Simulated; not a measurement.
**Pt: freezing in a mode**

The task, for Pt: freeze in mode 6 at growing amplitude.

The COD entry's cell or inner coordinates are ideal or old and differ from later refinements, so a difference from it is no clean test against experiment.

Method: DFT PBEsol, scalar-relativistic, plane waves, PAW.

**1. The structure to begin with**

Symmetry: Fm-3m, No. 225, cubic system. Conventional cell: a = 3.916 Å, b = 3.916 Å, c = 3.916 Å, α = 90.00°, β = 90.00°, γ = 90.00°. Pt (site symmetry m-3m) is surrounded by 12 Pt at 2.77 Å.

Structure file:

```xyz
2
Lattice="0.0000 -1.9579 -1.9579 0.0000 1.9579 -1.9579 3.9158 0.0000 0.0000" Properties=species:S:1:pos:R:3 pbc="T T T"
Pt    1.9579    0.0000   -1.9579
Pt    0.0000    0.0000    0.0000
```

The cell is taken as given, not relaxed at this level.

**2. The reference cell**

The cell is repeated 2 times, 2 atoms in all. Reference values: F = -24767.6585 eV; pressure 0.63 GPa; largest force 0.000 eV/Å; gap on the mesh none (metal). It was computed beforehand with the settings of the runs below.

**3. Setting up freezing in a mode**

Mode 6 of the phonon run on this cell, counted from the lowest, is frozen in: each atom moves by x times its row below, so x is the largest displacement.

```
atom      ux     uy     uz
 Pt1   1.000  0.000  0.000
 Pt2  -1.000  0.000  0.000
```

**4. x = -0.200 Å**

Input file input.yaml:

```yaml
crystal:
  lattice:
    - [0.0, -1.9579, -1.9579]
    - [0.0, 1.9579, -1.9579]
    - [3.9158, 0.0, 0.0]
  atoms:
    - { symbol: Pt, position: [0.5, 0.5, 0.4489248685] }
    - { symbol: Pt, position: [0.0, 0.0, 0.0510751315] }
basis:
  ecutwfc: 420
kpoints:
  mp_grid: { grid: [18, 18, 12] }
hamiltonian:
  xc: pbesol
scf:
  occupations: { method: gaussian, width: 0.15 }
output:
  forces: true
  stress: true
  eigenvalues: true
```

Run with:

```bash
> dft run input.yaml --threads 2 --pin off --max-ram 5120MiB --backend cpu --events-out ev --progress --plain --runs-dir out
```

Output, cut to the lines that bear on the results:

```text
Warning: RAYON_NUM_THREADS=2 ignored (pool sized by the plan → 2); use --threads N
[...]
Pseudopotentials: kind: paw
Pseudopotential: Pt, paw, valence charge 18, recommended cutoff 420 eV (normal), Pt.paw
Functional definition: PBEsol
[...]
Crystal: 2 atoms, lattice volume = 30.021 Å³
Basis set: ecut = 420 eV, 585 PW (Γ), exchange–correlation on 40×40×54 points (8 copies of the dense FFT grid, shifted against one another)
Bands: 22, of which v1, the nominal top of the filled ones, is band 18 counted from 1 (17 counted from 0)
Symmetry: 16 space group operations
Space group: P4/nmm (ITA 129), of the structure as read, at distance tolerance 3.1e-5 Å
k-points: 385 of 3888
[...]
SCF iter   1: F=—  HF=-24766.519728 eV  |F-HF|=—  |Δ(HF+E_count)|=         —  Δρ=7.88e-3  dr2=9.76e-3  ethr=1.77e-3  ⟨swp⟩=5.1  Hψ=33521  notcnv=0
[...]
SCF iter   6: F=-24766.518695 eV  HF=-24766.518695 eV  |F-HF|=1.62e-9  |Δ(HF+E_count)|=   1.72e-8  Δρ=5.88e-6  dr2=6.11e-9  ethr=2.78e-10  ⟨swp⟩=4.3  Hψ=29277  notcnv=0
[...]
SCF converged after 6 iterations
Free energy (F): -24766.518695 eV
[...]
E sigma→0 (E₀):  -24766.497651 eV
Entropy (-TS):   -0.042089 eV (-21.044 meV/atom)
Fermi energy:    23.572255 eV
[...]
--- Forces (eV/Å), atoms counted from 1 ---
  atom   1  Pt     5.95726998     0.00000000     0.00000000
  atom   2  Pt    -5.95726998    -0.00000000     0.00000000
[...]
--- Stress (GPa, compression-positive) ---
       23.528503      -0.000000       0.000000
       -0.000000      29.484031      -0.000000
        0.000000       0.000000      29.484031
  P = ⅓ Tr σ = 27.4989 GPa (274.989 kbar)
--- Band table (eV; the first three rows and the last of 385) ---
  k-point 0: bands = ["-75.2594", "-75.1599", "-29.6936", "-29.5104", "-29.5104", "-29.1421", "-29.1421", "-29.1265", "12.9361", "15.9451", "15.9559", "19.2657", "19.2657", "19.8518", "20.9275", "21.3541", "23.6622", "23.7076", "23.7076", "26.4953", "31.3237", "34.9228"]
[...]
```

Run time: 5.1 s. Hardware: 2 threads of Arm Neoverse V2, shared host; peak memory 0.45 GiB.

**5. At x = 0.150 Å**

Edit input.yaml of step 4 so:

```diff
@@ -6,4 +6,4 @@
   atoms:
-    - { symbol: Pt, position: [0.5, 0.5, 0.4489248685] }
-    - { symbol: Pt, position: [0.0, 0.0, 0.0510751315] }
+    - { symbol: Pt, position: [0.5, 0.5, 0.5383063486] }
+    - { symbol: Pt, position: [0.0, 0.0, -0.0383063486] }
 basis:
```

Run with:

```bash
> dft run input.yaml --threads 2 --pin off --max-ram 5120MiB --backend cpu --events-out ev --progress --plain --runs-dir out
```

Output, cut to the lines that bear on the results:

```text
Warning: RAYON_NUM_THREADS=2 ignored (pool sized by the plan → 2); use --threads N
[...]
Pseudopotentials: kind: paw
Pseudopotential: Pt, paw, valence charge 18, recommended cutoff 420 eV (normal), Pt.paw
Functional definition: PBEsol
[...]
Crystal: 2 atoms, lattice volume = 30.021 Å³
Basis set: ecut = 420 eV, 585 PW (Γ), exchange–correlation on 40×40×54 points (8 copies of the dense FFT grid, shifted against one another)
Bands: 22, of which v1, the nominal top of the filled ones, is band 18 counted from 1 (17 counted from 0)
Symmetry: 16 space group operations
Space group: P4/nmm (ITA 129), of the structure as read, at distance tolerance 3.1e-5 Å
k-points: 385 of 3888
[...]
SCF iter   1: F=—  HF=-24767.031566 eV  |F-HF|=—  |Δ(HF+E_count)|=         —  Δρ=7.41e-3  dr2=1.02e-2  ethr=1.77e-3  ⟨swp⟩=4.9  Hψ=32581  notcnv=0
[...]
SCF iter   6: F=-24767.030723 eV  HF=-24767.030723 eV  |F-HF|=2.07e-9  |Δ(HF+E_count)|=   3.03e-8  Δρ=6.24e-6  dr2=7.63e-9  ethr=2.78e-10  ⟨swp⟩=4.2  Hψ=28903  notcnv=0
[...]
SCF converged after 6 iterations
Free energy (F): -24767.030723 eV
[...]
E sigma→0 (E₀):  -24767.009259 eV
Entropy (-TS):   -0.042928 eV (-21.464 meV/atom)
Fermi energy:    23.489581 eV
[...]
--- Forces (eV/Å), atoms counted from 1 ---
  atom   1  Pt    -4.30342373    -0.00000000     0.00000000
  atom   2  Pt     4.30342373     0.00000000     0.00000000
[...]
--- Stress (GPa, compression-positive) ---
       14.050035      -0.000000       0.000000
       -0.000000      16.491763      -0.000000
        0.000000       0.000000      16.491763
  P = ⅓ Tr σ = 15.6779 GPa (156.779 kbar)
--- Band table (eV; the first three rows and the last of 385) ---
  k-point 0: bands = ["-75.2321", "-75.1576", "-29.6570", "-29.4276", "-29.4276", "-29.1445", "-29.1445", "-29.1333", "12.9707", "16.0447", "16.2626", "19.3667", "19.3667", "19.7070", "21.2841", "21.5015", "23.5407", "23.7942", "23.7942", "25.8973", "31.6970", "34.8357"]
[...]
```

Wall time 5.1 s (2 threads of Arm Neoverse V2, shared host); peak memory 0.45 GiB.

**6. At x = -0.100 Å**

Edit input.yaml of step 5 so:

```diff
@@ -6,4 +6,4 @@
   atoms:
-    - { symbol: Pt, position: [0.5, 0.5, 0.5383063486] }
-    - { symbol: Pt, position: [0.0, 0.0, -0.0383063486] }
+    - { symbol: Pt, position: [0.5, 0.5, 0.4744624342] }
+    - { symbol: Pt, position: [0.0, 0.0, 0.0255375658] }
 basis:
@@ -20 +20,5 @@
   eigenvalues: true
+  write_density: true
+  write_potential: true
+  elf: true
+  volumetric_format: npy
```

Run with:

```bash
> dft run input.yaml --threads 2 --pin off --max-ram 5120MiB --backend cpu --events-out ev --progress --plain --runs-dir out
```

Output:

```text
Warning: RAYON_NUM_THREADS=2 ignored (pool sized by the plan → 2); use --threads N
Engine: dft, aarch64-unknown-linux-gnu
Pseudopotentials: kind: paw
Pseudopotential: Pt, paw, valence charge 18, recommended cutoff 420 eV (normal), Pt.paw
Functional definition: PBEsol
  exchange = pbesol_x
  correlation = pbesol_c
Crystal: 2 atoms, lattice volume = 30.021 Å³
Basis set: ecut = 420 eV, 585 PW (Γ), exchange–correlation on 40×40×54 points (8 copies of the dense FFT grid, shifted against one another)
Bands: 22, of which v1, the nominal top of the filled ones, is band 18 counted from 1 (17 counted from 0)
Symmetry: 16 space group operations
Space group: P4/nmm (ITA 129), of the structure as read, at distance tolerance 3.1e-5 Å
k-points: 385 of 3888
Non-local potential: Pt, projectors of the file, l = 0: 3, l = 1: 2, l = 2: 2, l = 3: 1
PAW form: soft (Blöchl's): semilocal exchange-correlation on the pseudo side does not see the compensation charge
PAW frozen core: Pt, regenerated for the run's functional, and the local potential with it (the file was generated under x = pbe(κ = 0.804, μ = 0.2195149727645171), c = pbe(β = 0.06672455060314922))
PAW one-centre angular grid: Pt, 590 points (default); XC on 64 Gauss nodes
Initial density: superposition of atomic densities (neutral atoms: chi_scale 0, normalization atom), corrected by the library's trained network
Initial wavefunctions: pseudopotential atomic-orbital guess
Functional: x = pbesol(κ = 0.804, μ = 0.12345679012345678), c = pbesol(β = 0.046)
SCF iter   1: F=—  HF=-24767.385117 eV  |F-HF|=—  |Δ(HF+E_count)|=         —  Δρ=6.99e-3  dr2=1.04e-2  ethr=1.77e-3  ⟨swp⟩=4.9  Hψ=32310  notcnv=0
preconditioner: auto → Kerker (q_TF=auto, 2.812 Å⁻¹)  [metal: Δε(μ)=0.004 eV  Ē_g=9.390 eV  σ=0.150 eV  W_gap=0.02  n_scr=14 (ndim 8)  ℏωp=30.3 eV  f_vac=0.000  D(μ)=3.88/eV (n_scr^D=58)]
SCF iter   2: F=—  HF=-24767.384648 eV  |F-HF|=—  |Δ(HF+E_count)|=   4.69e-4  Δρ=3.61e-3  dr2=2.71e-3  ethr=2.90e-5  ⟨swp⟩=2.1  Hψ=14309  notcnv=0
SCF iter   3: F=—  HF=-24767.383995 eV  |F-HF|=—  |Δ(HF+E_count)|=   6.52e-4  Δρ=4.58e-4  dr2=4.34e-5  ethr=7.54e-6  ⟨swp⟩=2.0  Hψ=12114  notcnv=0
SCF iter   4: F=—  HF=-24767.384000 eV  |F-HF|=—  |Δ(HF+E_count)|=   4.63e-6  Δρ=9.52e-5  dr2=2.43e-6  ethr=1.20e-7  ⟨swp⟩=2.1  Hψ=12237  notcnv=0
SCF iter   5: F=—  HF=-24767.384000 eV  |F-HF|=—  |Δ(HF+E_count)|=   1.83e-7  Δρ=2.77e-5  dr2=1.58e-7  ethr=6.76e-9  ⟨swp⟩=2.0  Hψ=15440  notcnv=0
SCF iter   6: F=-24767.383999 eV  HF=-24767.383999 eV  |F-HF|=1.92e-9  |Δ(HF+E_count)|=   3.40e-8  Δρ=6.35e-6  dr2=7.77e-9  ethr=2.78e-10  ⟨swp⟩=7.2  Hψ=49281  notcnv=0
SCF 1 converged in 6 iterations: F = -24767.383999 eV  dr2 = 7.77e-9
SCF converged after 6 iterations
Free energy (F): -24767.383999 eV
Harris-Foulkes:  -24767.383999 eV  (|F-HF|=1.92e-9)
Internal energy: -24767.340196 eV  (E = F + TS)
E sigma→0 (E₀):  -24767.362098 eV
Entropy (-TS):   -0.043804 eV (-21.902 meV/atom)
Fermi energy:    23.428142 eV
--- Per-component energies (eV) ---
  E_band       = -260.188214
  E_kinetic    = 1277.912039
  E_local      = -2966.595842  (includes V_loc(G=0)·N_el)
  E_nonlocal   = 406.196619
  E_hartree    = 1105.256327
  E_xc         = -521.444782
  E_vxc        = -605.831416  (∫ρ·V_xc dr)
  E_paw        = -18632.935794  (= ΣΔE_a)
  E_vpaw       = -582.379367  (= ΣTr[D̂ρ^β])
  E_aug_tail   = 0.000386  (compensation charges beyond the density's cutoff)
  E_ewald      = -5436.303112
  E_core_change = 0.573962  (= ΣΔE_core)
  E_smearing   = -0.043804  (= −TS)
  E_closure    = -0.000000  (closes the sum)
  Σ components = -24767.383999   (vs F -24767.383999, Δ=0.00e0)
--- Forces (eV/Å), atoms counted from 1 ---
  atom   1  Pt     2.78305804     0.00000000    -0.00000000
  atom   2  Pt    -2.78305804    -0.00000000    -0.00000000
  max |Σ_I F_I| component: 5.20e-18 eV/Å
--- Stress (GPa, compression-positive) ---
        6.740276      -0.000000       0.000000
       -0.000000       7.575512      -0.000000
        0.000000      -0.000000       7.575512
  P = ⅓ Tr σ = 7.2971 GPa (72.971 kbar)
--- Band table (eV; the first three rows and the last of 385) ---
  k-point 0: bands = ["-75.2145", "-75.1567", "-29.6285", "-29.3724", "-29.3724", "-29.1465", "-29.1465", "-29.1399", "12.9958", "16.1258", "16.4830", "19.4521", "19.4521", "19.6059", "21.5327", "21.6198", "23.4578", "23.8439", "23.8439", "25.4470", "31.9991", "34.7704"]
  k-point 1: bands = ["-75.2140", "-75.1573", "-29.6220", "-29.3700", "-29.3700", "-29.1489", "-29.1489", "-29.1472", "13.0879", "16.1607", "16.5170", "19.4969", "19.4969", "19.5479", "21.5380", "21.5534", "23.4304", "23.7238", "23.7238", "24.9572", "32.6339", "34.9929"]
  k-point 2: bands = ["-75.2123", "-75.1589", "-29.6032", "-29.3632", "-29.3632", "-29.1681", "-29.1559", "-29.1559", "13.3595", "16.2539", "16.6163", "19.3842", "19.6298", "19.6298", "21.2915", "21.6132", "23.3523", "23.3955", "23.3955", "23.8897", "34.1425", "35.6260"]
  k-point 384: bands = ["-75.1628", "-75.1628", "-29.5898", "-29.5898", "-29.3917", "-29.3917", "-29.3412", "-29.3412", "17.4484", "17.4484", "18.0718", "18.0718", "19.3936", "19.3936", "21.5091", "21.5091", "23.8422", "23.8422", "30.4022", "30.4022", "30.7212", "30.7212"]
```

Wall time 7.2 s (2 threads of Arm Neoverse V2, shared host); peak memory 0.45 GiB.

Density in a lattice plane of the grid's cell (edges 2.77 and 3.92 Å, at 0.000 of the third edge), which holds Pt.

Ten even steps from ' ' (0.14 e/Å³) to '@' (11.82 e/Å³):
```
%%##**==::..          ..::==**##
**++==::..              ..::==++
--::::..                  ..::::
....                          ..
                                
                                
                                
                                
                                
                                
                                
                                
                                
                                
....                          ..
--::::..                  ..::::
**++==::..              ..::==++
%%%%**==::..          ..::==**%%
@@@@##++--..          ..--++##@@
@@@@##++--..          ..--++##@@
```
Columns run along the first of these edges and rows up along the second, over one cell in 16 and 20 even steps from the bottom left corner. Atoms in the plane (fractional): Pt at (0.00, 0.03).

ELF in the same plane.

Ten even steps from ' ' (0.13) to '@' (0.69):
```
@@@@@@%%**==::::::::::==**%%@@@@
@@@@%%##++--::::::::::--++##%%@@
%%%%**++--::::::::::::::--++**%%
++++==--::....::::::....::--==++
----::::::..............::::::--
..............::::::............
............::::::::::..........
      ......::::::::::......    
        ....::::::::::....      
        ..::::::::::::::..      
      ....::::::::::::::....    
..........::::::::::::::........
........::::::::::::::::::......
--::::::::::::::::::::::::::::::
++++==--::::::::::::::::::--==++
%%##**==--::::::::::::::--==**##
@@@@%%**==--::::::::::--==**%%@@
@@@@@@%%**==::::::::::==**%%@@@@
@@@@@@@@##++--::::::--++##@@@@@@
@@@@@@@@##++--::::::--++##@@@@@@
```
Columns run along the first of these edges and rows up along the second, over one cell in 16 and 20 even steps from the bottom left corner. Atoms in the plane (fractional): Pt at (0.00, 0.03).

Both are smooth fields of the valence electrons: close to the nuclei they are not physical.

(Continued in part 2 of 2.)
